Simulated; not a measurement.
# AlGaH2 (triplet): PBE, r2SCAN, PBE0, B3LYP, wB97M-V, B2PLYP over vertical spin and charge gaps, cc-pVDZ, part 2 of 3

Gaussian basis; cc-pVDZ, all electrons in the functionals, frozen cores in the correlation of double hybrids and RPA.

**15. PBE0, charge 1, doublet**

Input file in.yaml:

```yaml
crystal:
  periodic: [false, false, false]
  atoms:
    - {symbol: Al, position_ang: [0.000000, 0.000000, 1.818997]}
    - {symbol: Ga, position_ang: [0.000000, 0.000000, -0.664806]}
    - {symbol: H, position_ang: [0.000000, 1.407254, -1.352806]}
    - {symbol: H, position_ang: [0.000000, -1.407254, -1.352806]}
basis:
  gaussian: {orbitals: cc-pVDZ}
total_charge: 1
magnetization: {spin_polarized: true, initial_magnetization: 1}
hamiltonian: {xc: {name: PBE0}}
output: {forces: true, orbitals: {seedname: orbitals}}
```

Command:

```console
dft run in.yaml --threads 1 --pin off --events-out ev --progress --plain --max-ram 4096MiB --backend cpu
```

The program printed:

```text
Functional definition: PBE0
  name "PBE0"
  cite "Adamo & Barone, J. Chem. Phys. 110, 6158 (1999) doi:10.1063/1.478522"
  cite "Perdew, Burke & Ernzerhof, Phys. Rev. Lett. 77, 3865 (1996) doi:10.1103/PhysRevLett.77.3865"
  parent pbe
  parameter a = 0.25
  parameter kappa = 0.804
  parameter beta = 0.06672455060314922
  exchange = (1 - a)*pbe_x(kappa = kappa, mu = beta*pi^2/3) + a*exact_x
  correlation = pbe_c(beta = beta)
590 factors; integrals over basis functions are off by at most 7.6e-4 eV
mean field evaluation 1: about -58986.1018 eV, gradient 1.0e1 eV
mean field evaluation 2: about -58986.8412 eV, gradient 7.5e0 eV
mean field evaluation 4: about -58987.5970 eV, gradient 3.0e-1 eV
mean field evaluation 8: about -58987.6081 eV, gradient 2.2e-2 eV
mean field evaluation 16: about -58987.6081 eV, gradient 6.9e-5 eV
mean field -58987.60812685 eV, -2167.7546154248 hartree, gradient 6.9e-5 eV, S^2 0.757054; 1 other end points of the search recorded, 0 dependent functions left out
the calculation of the forces begins
reference -58987.60815719 eV, -2167.7546165400 hartree; 23, 22 occupied and 32, 33 virtual orbitals, 590 factors
Total energy: -58987.60815719 eV, -2167.7546165400 hartree
Atom 0 at     0.000000     0.000000     1.818997 Å, force     0.000000     0.000000     1.458130 eV/Å
Atom 1 at     0.000000     0.000000    -0.664806 Å, force    -0.000000     0.000000    -1.834084 eV/Å
Atom 2 at     0.000000     1.407254    -1.352806 Å, force     0.000000    -0.005170     0.187977 eV/Å
Atom 3 at     0.000000    -1.407254    -1.352806 Å, force     0.000000     0.005170     0.187977 eV/Å
Dipole moment:    -0.000000     0.000000     0.988101 e Å
```

Run time: 2.2 s. Hardware: 1 thread of AMD EPYC 7R13, shared host; peak memory 0.28 GiB.

From the report: ⟨S²⟩ of the determinant 0.757 (pure doublet: 0.75).

From charge 0, triplet: +155.0 kcal/mol.

**16. PBE0, charge 1, quartet**

Changes to in.yaml since step 15:

```diff
@@ -10,4 +10,4 @@
 total_charge: 1
-magnetization: {spin_polarized: true, initial_magnetization: 1}
+magnetization: {spin_polarized: true, initial_magnetization: 3}
 hamiltonian: {xc: {name: PBE0}}
-output: {forces: true, orbitals: {seedname: orbitals}}
+output: {orbitals: {seedname: orbitals}}
```

Launched as before.

The program printed (excerpt; [...] marks lines left out):

```text
Functional definition: PBE0
  name "PBE0"
  cite "Adamo & Barone, J. Chem. Phys. 110, 6158 (1999) doi:10.1063/1.478522"
  cite "Perdew, Burke & Ernzerhof, Phys. Rev. Lett. 77, 3865 (1996) doi:10.1103/PhysRevLett.77.3865"
  parent pbe
[...]
590 factors; integrals over basis functions are off by at most 7.6e-4 eV
[...]
mean field -58983.91418073 eV, -2167.6188654090 hartree, gradient 1.7e-5 eV, S^2 3.752509; 4 other end points of the search recorded, 0 dependent functions left out
reference -58983.91421208 eV, -2167.6188665610 hartree; 24, 21 occupied and 31, 34 virtual orbitals, 590 factors
Total energy: -58983.91421208 eV, -2167.6188665610 hartree
```

Run time: 4.2 s. Hardware: 1 thread of AMD EPYC 7R13, shared host; peak memory 0.28 GiB.

From the report: ⟨S²⟩ of the determinant 3.753 (pure quartet: 3.75).

From charge 0, triplet: +240.1 kcal/mol.

**17. B3LYP, charge 0, triplet**

Changes to in.yaml since step 16:

```diff
@@ -9,5 +9,3 @@
   gaussian: {orbitals: cc-pVDZ}
-total_charge: 1
-magnetization: {spin_polarized: true, initial_magnetization: 3}
-hamiltonian: {xc: {name: PBE0}}
-output: {orbitals: {seedname: orbitals}}
+magnetization: {spin_polarized: true, initial_magnetization: 2}
+hamiltonian: {xc: {name: B3LYP}}
```

Launched as before.

The program printed (excerpt; [...] marks lines left out):

```text
Functional definition: B3LYP
  name "B3LYP"
  cite "Stephens, Devlin, Chabalowski & Frisch, J. Phys. Chem. 98, 11623 (1994) doi:10.1021/j100096a001"
  cite "Becke, Phys. Rev. A 38, 3098 (1988) doi:10.1103/PhysRevA.38.3098"
  cite "Lee, Yang & Parr, Phys. Rev. B 37, 785 (1988) doi:10.1103/PhysRevB.37.785"
  cite "Vosko, Wilk & Nusair, Can. J. Phys. 58, 1200 (1980) doi:10.1139/p80-159"
[...]
590 factors; integrals over basis functions are off by at most 7.6e-4 eV
[...]
mean field -59006.28836920 eV, -2168.4411016693 hartree, gradient 3.8e-5 eV, S^2 2.003458; 1 other end points of the search recorded, 0 dependent functions left out
reference -59006.28858253 eV, -2168.4411095090 hartree; 24, 22 occupied and 31, 33 virtual orbitals, 590 factors
Total energy: -59006.28858253 eV, -2168.4411095090 hartree
```

Run time: 2 s. Hardware: 1 thread of AMD EPYC 7R13, shared host; peak memory 0.28 GiB.

From the report: ⟨S²⟩ of the determinant 2.003 (pure triplet: 2.00).

**18. B3LYP, charge 0, singlet**

Changes to in.yaml since step 17:

```diff
@@ -9,3 +9,3 @@
   gaussian: {orbitals: cc-pVDZ}
-magnetization: {spin_polarized: true, initial_magnetization: 2}
+magnetization: {spin_polarized: true, initial_magnetization: 0}
 hamiltonian: {xc: {name: B3LYP}}
```

Same command.

The program printed (excerpt; [...] marks lines left out):

```text
Functional definition: B3LYP
  name "B3LYP"
  cite "Stephens, Devlin, Chabalowski & Frisch, J. Phys. Chem. 98, 11623 (1994) doi:10.1021/j100096a001"
  cite "Becke, Phys. Rev. A 38, 3098 (1988) doi:10.1103/PhysRevA.38.3098"
  cite "Lee, Yang & Parr, Phys. Rev. B 37, 785 (1988) doi:10.1103/PhysRevB.37.785"
  cite "Vosko, Wilk & Nusair, Can. J. Phys. 58, 1200 (1980) doi:10.1139/p80-159"
[...]
590 factors; integrals over basis functions are off by at most 7.6e-4 eV
[...]
mean field -59006.54186628 eV, -2168.4504175151 hartree, gradient 1.3e-5 eV, S^2 0.439986; 8 other end points of the search recorded, 0 dependent functions left out
reference -59006.54208636 eV, -2168.4504256028 hartree; 23, 23 occupied and 32, 32 virtual orbitals, 590 factors
Total energy: -59006.54208636 eV, -2168.4504256028 hartree
```

It took 6 s on 1 thread of AMD EPYC 7R13, shared host; peak memory 0.28 GiB.

From the report: ⟨S²⟩ of the determinant 0.440 (pure singlet: 0.00).

From charge 0, triplet: -5.8 kcal/mol.

**19. B3LYP, charge 0, quintet**

Changes to in.yaml since step 18:

```diff
@@ -9,3 +9,3 @@
   gaussian: {orbitals: cc-pVDZ}
-magnetization: {spin_polarized: true, initial_magnetization: 0}
+magnetization: {spin_polarized: true, initial_magnetization: 4}
 hamiltonian: {xc: {name: B3LYP}}
```

Same command.

The program printed (excerpt; [...] marks lines left out):

```text
Functional definition: B3LYP
  name "B3LYP"
  cite "Stephens, Devlin, Chabalowski & Frisch, J. Phys. Chem. 98, 11623 (1994) doi:10.1021/j100096a001"
  cite "Becke, Phys. Rev. A 38, 3098 (1988) doi:10.1103/PhysRevA.38.3098"
  cite "Lee, Yang & Parr, Phys. Rev. B 37, 785 (1988) doi:10.1103/PhysRevB.37.785"
  cite "Vosko, Wilk & Nusair, Can. J. Phys. 58, 1200 (1980) doi:10.1139/p80-159"
[...]
590 factors; integrals over basis functions are off by at most 7.6e-4 eV
[...]
mean field -59002.17922598 eV, -2168.2900934414 hartree, gradient 7.1e-5 eV, S^2 6.001909; 3 other end points of the search recorded, 0 dependent functions left out
reference -59002.17943846 eV, -2168.2901012498 hartree; 25, 21 occupied and 30, 34 virtual orbitals, 590 factors
Total energy: -59002.17943846 eV, -2168.2901012498 hartree
```

It took 2.1 s on 1 thread of AMD EPYC 7R13, shared host; peak memory 0.28 GiB.

From the report: ⟨S²⟩ of the determinant 6.002 (pure quintet: 6.00).

From charge 0, triplet: +94.8 kcal/mol.

**20. B3LYP, charge 1, doublet**

Changes to in.yaml since step 19:

```diff
@@ -9,3 +9,4 @@
   gaussian: {orbitals: cc-pVDZ}
-magnetization: {spin_polarized: true, initial_magnetization: 4}
+total_charge: 1
+magnetization: {spin_polarized: true, initial_magnetization: 1}
 hamiltonian: {xc: {name: B3LYP}}
```

The command is unchanged.

The program printed (excerpt; [...] marks lines left out):

```text
Functional definition: B3LYP
  name "B3LYP"
  cite "Stephens, Devlin, Chabalowski & Frisch, J. Phys. Chem. 98, 11623 (1994) doi:10.1021/j100096a001"
  cite "Becke, Phys. Rev. A 38, 3098 (1988) doi:10.1103/PhysRevA.38.3098"
  cite "Lee, Yang & Parr, Phys. Rev. B 37, 785 (1988) doi:10.1103/PhysRevB.37.785"
  cite "Vosko, Wilk & Nusair, Can. J. Phys. 58, 1200 (1980) doi:10.1139/p80-159"
[...]
590 factors; integrals over basis functions are off by at most 7.6e-4 eV
[...]
mean field -58999.65097280 eV, -2168.1971818505 hartree, gradient 6.9e-5 eV, S^2 0.755275; 1 other end points of the search recorded, 0 dependent functions left out
reference -58999.65120003 eV, -2168.1971902010 hartree; 23, 22 occupied and 32, 33 virtual orbitals, 590 factors
Total energy: -58999.65120003 eV, -2168.1971902010 hartree
```

It took 1.7 s on 1 thread of AMD EPYC 7R13, shared host; peak memory 0.28 GiB.

From the report: ⟨S²⟩ of the determinant 0.755 (pure doublet: 0.75).

From charge 0, triplet: +153.1 kcal/mol.

**21. B3LYP, charge 1, quartet**

Changes to in.yaml since step 20:

```diff
@@ -10,3 +10,3 @@
 total_charge: 1
-magnetization: {spin_polarized: true, initial_magnetization: 1}
+magnetization: {spin_polarized: true, initial_magnetization: 3}
 hamiltonian: {xc: {name: B3LYP}}
```

Same command.

The program printed (excerpt; [...] marks lines left out):

```text
Functional definition: B3LYP
  name "B3LYP"
  cite "Stephens, Devlin, Chabalowski & Frisch, J. Phys. Chem. 98, 11623 (1994) doi:10.1021/j100096a001"
  cite "Becke, Phys. Rev. A 38, 3098 (1988) doi:10.1103/PhysRevA.38.3098"
  cite "Lee, Yang & Parr, Phys. Rev. B 37, 785 (1988) doi:10.1103/PhysRevB.37.785"
  cite "Vosko, Wilk & Nusair, Can. J. Phys. 58, 1200 (1980) doi:10.1139/p80-159"
[...]
590 factors; integrals over basis functions are off by at most 7.6e-4 eV
[...]
mean field -58995.73530249 eV, -2168.0532836209 hartree, gradient 4.1e-6 eV, S^2 3.769600; 4 other end points of the search recorded, 0 dependent functions left out
reference -58995.73551942 eV, -2168.0532915929 hartree; 24, 21 occupied and 31, 34 virtual orbitals, 590 factors
Total energy: -58995.73551942 eV, -2168.0532915929 hartree
```

Wall time 4.4 s (1 thread of AMD EPYC 7R13, shared host); peak memory 0.28 GiB.

From the report: ⟨S²⟩ of the determinant 3.770 (pure quartet: 3.75).

From charge 0, triplet: +243.4 kcal/mol.

**22. wB97M-V, charge 0, triplet**

Changes to in.yaml since step 21:

```diff
@@ -9,4 +9,4 @@
   gaussian: {orbitals: cc-pVDZ}
-total_charge: 1
-magnetization: {spin_polarized: true, initial_magnetization: 3}
-hamiltonian: {xc: {name: B3LYP}}
+magnetization: {spin_polarized: true, initial_magnetization: 2}
+hamiltonian: {xc: {name: wB97M-V}}
+output: {orbitals: {seedname: orbitals}}
```

Same command.

The program printed (excerpt; [...] marks lines left out):

```text
Functional definition: wB97M-V
  name "wB97M-V"
  cite "Mardirossian & Head-Gordon, J. Chem. Phys. 144, 214110 (2016) doi:10.1063/1.4952647"
  cite "Becke, J. Chem. Phys. 107, 8554 (1997) doi:10.1063/1.475007"
  cite "Vydrov & Van Voorhis, J. Chem. Phys. 133, 244103 (2010) doi:10.1063/1.3521275"
  # Of w^i u^j: cxij and so on, Table III.
[...]
  gx(w, u) = 1 - cx + cx01*u + cx10*w
[...]
590 factors; integrals over basis functions are off by at most 7.6e-4 eV
188 factors; integrals over basis functions are off by at most 1.7e-5 eV
[...]
mean field -59000.70223951 eV, -2168.2358151897 hartree, gradient 2.5e-5 eV, S^2 2.003908; 1 other end points of the search recorded, 0 dependent functions left out
reference -59000.70227915 eV, -2168.2358166463 hartree; 24, 22 occupied and 31, 33 virtual orbitals, 590 factors
Total energy: -59000.70227915 eV, -2168.2358166463 hartree
```

It took 8.5 s on 1 thread of AMD EPYC 7R13, shared host; peak memory 0.28 GiB.

From the report: ⟨S²⟩ of the determinant 2.004 (pure triplet: 2.00).

**23. wB97M-V, charge 0, singlet**

Changes to in.yaml since step 22:

```diff
@@ -9,3 +9,3 @@
   gaussian: {orbitals: cc-pVDZ}
-magnetization: {spin_polarized: true, initial_magnetization: 2}
+magnetization: {spin_polarized: true, initial_magnetization: 0}
 hamiltonian: {xc: {name: wB97M-V}}
```

Same command.

The program printed (excerpt; [...] marks lines left out):

```text
Functional definition: wB97M-V
  name "wB97M-V"
  cite "Mardirossian & Head-Gordon, J. Chem. Phys. 144, 214110 (2016) doi:10.1063/1.4952647"
  cite "Becke, J. Chem. Phys. 107, 8554 (1997) doi:10.1063/1.475007"
  cite "Vydrov & Van Voorhis, J. Chem. Phys. 133, 244103 (2010) doi:10.1063/1.3521275"
  # Of w^i u^j: cxij and so on, Table III.
[...]
  gx(w, u) = 1 - cx + cx01*u + cx10*w
[...]
590 factors; integrals over basis functions are off by at most 7.6e-4 eV
188 factors; integrals over basis functions are off by at most 1.7e-5 eV
[...]
mean field -59001.10905967 eV, -2168.2507655547 hartree, gradient 4.7e-6 eV, S^2 0.000000; 3 other end points of the search recorded, 0 dependent functions left out
reference -59001.10910246 eV, -2168.2507671272 hartree; 23, 23 occupied and 32, 32 virtual orbitals, 590 factors
Total energy: -59001.10910246 eV, -2168.2507671272 hartree
```

Wall time 10 s (1 thread of AMD EPYC 7R13, shared host); peak memory 0.29 GiB.

From the report: ⟨S²⟩ of the determinant 0.000 (pure singlet: 0.00).

From charge 0, triplet: -9.4 kcal/mol.

**24. wB97M-V, charge 0, quintet**

Changes to in.yaml since step 23:

```diff
@@ -9,4 +9,4 @@
   gaussian: {orbitals: cc-pVDZ}
-magnetization: {spin_polarized: true, initial_magnetization: 0}
+magnetization: {spin_polarized: true, initial_magnetization: 4}
 hamiltonian: {xc: {name: wB97M-V}}
-output: {orbitals: {seedname: orbitals}}
+output: {forces: true, orbitals: {seedname: orbitals}}
```

Same command.

The program printed:

```text
Functional definition: wB97M-V
  name "wB97M-V"
  cite "Mardirossian & Head-Gordon, J. Chem. Phys. 144, 214110 (2016) doi:10.1063/1.4952647"
  cite "Becke, J. Chem. Phys. 107, 8554 (1997) doi:10.1063/1.475007"
  cite "Vydrov & Van Voorhis, J. Chem. Phys. 133, 244103 (2010) doi:10.1063/1.3521275"
  # Of w^i u^j: cxij and so on, Table III.
  parameter omega = 0.3/bohr
  parameter cx = 0.15
  parameter cx01 = 1.007
  parameter cx10 = 0.259
  parameter css00 = 0.443
  parameter css04 = -1.437
  parameter css10 = -4.535
  parameter css20 = -3.390
  parameter css43 = 4.278
  parameter cos00 = 1.000
  parameter cos10 = 1.358
  parameter cos20 = 2.924
  parameter cos21 = -8.812
  parameter cos60 = -1.390
  parameter cos61 = 9.142
  parameter b = 6.0
  parameter c = 0.01
  gx(w, u) = 1 - cx + cx01*u + cx10*w
  gss(w, u) = css00 + css04*u^4 + css10*w + css20*w^2 + css43*w^4*u^3
  gos(w, u) = cos00 + cos10*w + (cos20 + cos21*u)*w^2 + (cos60 + cos61*u)*w^6
  exchange = spin_sum(e_x_unif_sr(omega)*gx(b97_w, b97_u_x)) + cx*exact_x_sr(omega) + exact_x_lr(omega)
  correlation = spin_sum(e_c_pw_mod_same_spin*gss(b97_w, b97_u_same))
      + integral(e_c_pw_mod_opposite_spin*gos(b97_w_opposite, b97_u_opposite)) + vv10(b, c)
590 factors; integrals over basis functions are off by at most 7.6e-4 eV
188 factors; integrals over basis functions are off by at most 1.7e-5 eV
mean field evaluation 1: about -58994.6643 eV, gradient 7.3e0 eV
mean field evaluation 2: about -58995.2672 eV, gradient 3.4e0 eV
mean field evaluation 4: about -58995.4114 eV, gradient 4.1e-1 eV
mean field evaluation 8: about -58995.4346 eV, gradient 6.6e-2 eV
mean field evaluation 16: about -58995.4349 eV, gradient 2.3e-4 eV
mean field evaluation 32: about -58996.4344 eV, gradient 4.1e-5 eV
mean field -58996.43437142 eV, -2168.0789739300 hartree, gradient 3.2e-5 eV, S^2 6.001292; 4 other end points of the search recorded, 0 dependent functions left out
the calculation of the forces begins
reference -58996.43441027 eV, -2168.0789753578 hartree; 25, 21 occupied and 30, 34 virtual orbitals, 590 factors
Total energy: -58996.43441027 eV, -2168.0789753578 hartree
Atom 0 at     0.000000     0.000000     1.818997 Å, force     0.000000    -0.000000     0.485454 eV/Å
Atom 1 at     0.000000     0.000000    -0.664806 Å, force    -0.000000     0.000000    -0.705212 eV/Å
Atom 2 at     0.000000     1.407254    -1.352806 Å, force    -0.000000     0.165425     0.109879 eV/Å
Atom 3 at     0.000000    -1.407254    -1.352806 Å, force    -0.000000    -0.165425     0.109879 eV/Å
Dipole moment:    -0.000000     0.000000    -0.069071 e Å
```

Run time: 16 s. Hardware: 1 thread of AMD EPYC 7R13, shared host; peak memory 0.29 GiB.

From the report: ⟨S²⟩ of the determinant 6.001 (pure quintet: 6.00).

From charge 0, triplet: +98.4 kcal/mol.

**25. wB97M-V, charge 1, doublet**

Changes to in.yaml since step 24:

```diff
@@ -9,3 +9,4 @@
   gaussian: {orbitals: cc-pVDZ}
-magnetization: {spin_polarized: true, initial_magnetization: 4}
+total_charge: 1
+magnetization: {spin_polarized: true, initial_magnetization: 1}
 hamiltonian: {xc: {name: wB97M-V}}
```

Same command.

The program printed:

```text
Functional definition: wB97M-V
  name "wB97M-V"
  cite "Mardirossian & Head-Gordon, J. Chem. Phys. 144, 214110 (2016) doi:10.1063/1.4952647"
  cite "Becke, J. Chem. Phys. 107, 8554 (1997) doi:10.1063/1.475007"
  cite "Vydrov & Van Voorhis, J. Chem. Phys. 133, 244103 (2010) doi:10.1063/1.3521275"
  # Of w^i u^j: cxij and so on, Table III.
  parameter omega = 0.3/bohr
  parameter cx = 0.15
  parameter cx01 = 1.007
  parameter cx10 = 0.259
  parameter css00 = 0.443
  parameter css04 = -1.437
  parameter css10 = -4.535
  parameter css20 = -3.390
  parameter css43 = 4.278
  parameter cos00 = 1.000
  parameter cos10 = 1.358
  parameter cos20 = 2.924
  parameter cos21 = -8.812
  parameter cos60 = -1.390
  parameter cos61 = 9.142
  parameter b = 6.0
  parameter c = 0.01
  gx(w, u) = 1 - cx + cx01*u + cx10*w
  gss(w, u) = css00 + css04*u^4 + css10*w + css20*w^2 + css43*w^4*u^3
  gos(w, u) = cos00 + cos10*w + (cos20 + cos21*u)*w^2 + (cos60 + cos61*u)*w^6
  exchange = spin_sum(e_x_unif_sr(omega)*gx(b97_w, b97_u_x)) + cx*exact_x_sr(omega) + exact_x_lr(omega)
  correlation = spin_sum(e_c_pw_mod_same_spin*gss(b97_w, b97_u_same))
      + integral(e_c_pw_mod_opposite_spin*gos(b97_w_opposite, b97_u_opposite)) + vv10(b, c)
590 factors; integrals over basis functions are off by at most 7.6e-4 eV
188 factors; integrals over basis functions are off by at most 1.7e-5 eV
mean field evaluation 1: about -58993.3609 eV, gradient 8.1e0 eV
mean field evaluation 2: about -58994.2122 eV, gradient 2.2e0 eV
mean field evaluation 4: about -58994.2676 eV, gradient 6.6e-1 eV
mean field evaluation 8: about -58994.2855 eV, gradient 1.1e-1 eV
mean field evaluation 16: about -58994.2861 eV, gradient 7.4e-5 eV
mean field -58994.28614766 eV, -2168.0000281632 hartree, gradient 7.4e-5 eV, S^2 0.755019; 1 other end points of the search recorded, 0 dependent functions left out
the calculation of the forces begins
reference -58994.28619238 eV, -2168.0000298067 hartree; 23, 22 occupied and 32, 33 virtual orbitals, 590 factors
Total energy: -58994.28619238 eV, -2168.0000298067 hartree
Atom 0 at     0.000000     0.000000     1.818997 Å, force     0.000000    -0.000000     1.482675 eV/Å
Atom 1 at     0.000000     0.000000    -0.664806 Å, force    -0.000000     0.000000    -1.947740 eV/Å
Atom 2 at     0.000000     1.407254    -1.352806 Å, force    -0.000000    -0.098470     0.232532 eV/Å
Atom 3 at     0.000000    -1.407254    -1.352806 Å, force     0.000000     0.098470     0.232532 eV/Å
Dipole moment:    -0.000000     0.000000     1.029432 e Å
```

Wall time 7.5 s (1 thread of AMD EPYC 7R13, shared host); peak memory 0.28 GiB.

From the report: ⟨S²⟩ of the determinant 0.755 (pure doublet: 0.75).

From charge 0, triplet: +148.0 kcal/mol.

**26. wB97M-V, charge 1, quartet**

Changes to in.yaml since step 25:

```diff
@@ -10,4 +10,4 @@
 total_charge: 1
-magnetization: {spin_polarized: true, initial_magnetization: 1}
+magnetization: {spin_polarized: true, initial_magnetization: 3}
 hamiltonian: {xc: {name: wB97M-V}}
-output: {forces: true, orbitals: {seedname: orbitals}}
+output: {orbitals: {seedname: orbitals}}
```

Launched as before.

The program printed (excerpt; [...] marks lines left out):

```text
Functional definition: wB97M-V
  name "wB97M-V"
  cite "Mardirossian & Head-Gordon, J. Chem. Phys. 144, 214110 (2016) doi:10.1063/1.4952647"
  cite "Becke, J. Chem. Phys. 107, 8554 (1997) doi:10.1063/1.475007"
  cite "Vydrov & Van Voorhis, J. Chem. Phys. 133, 244103 (2010) doi:10.1063/1.3521275"
  # Of w^i u^j: cxij and so on, Table III.
[...]
  gx(w, u) = 1 - cx + cx01*u + cx10*w
[...]
590 factors; integrals over basis functions are off by at most 7.6e-4 eV
188 factors; integrals over basis functions are off by at most 1.7e-5 eV
[...]
mean field -58990.10493415 eV, -2167.8463714009 hartree, gradient 3.5e-5 eV, S^2 3.772237; 2 other end points of the search recorded, 0 dependent functions left out
reference -58990.10497464 eV, -2167.8463728889 hartree; 24, 21 occupied and 31, 34 virtual orbitals, 590 factors
Total energy: -58990.10497464 eV, -2167.8463728889 hartree
```

It took 8 s on 1 thread of AMD EPYC 7R13, shared host; peak memory 0.28 GiB.

From the report: ⟨S²⟩ of the determinant 3.772 (pure quartet: 3.75).

From charge 0, triplet: +244.4 kcal/mol.

(Part 2 of 3 ends here.)
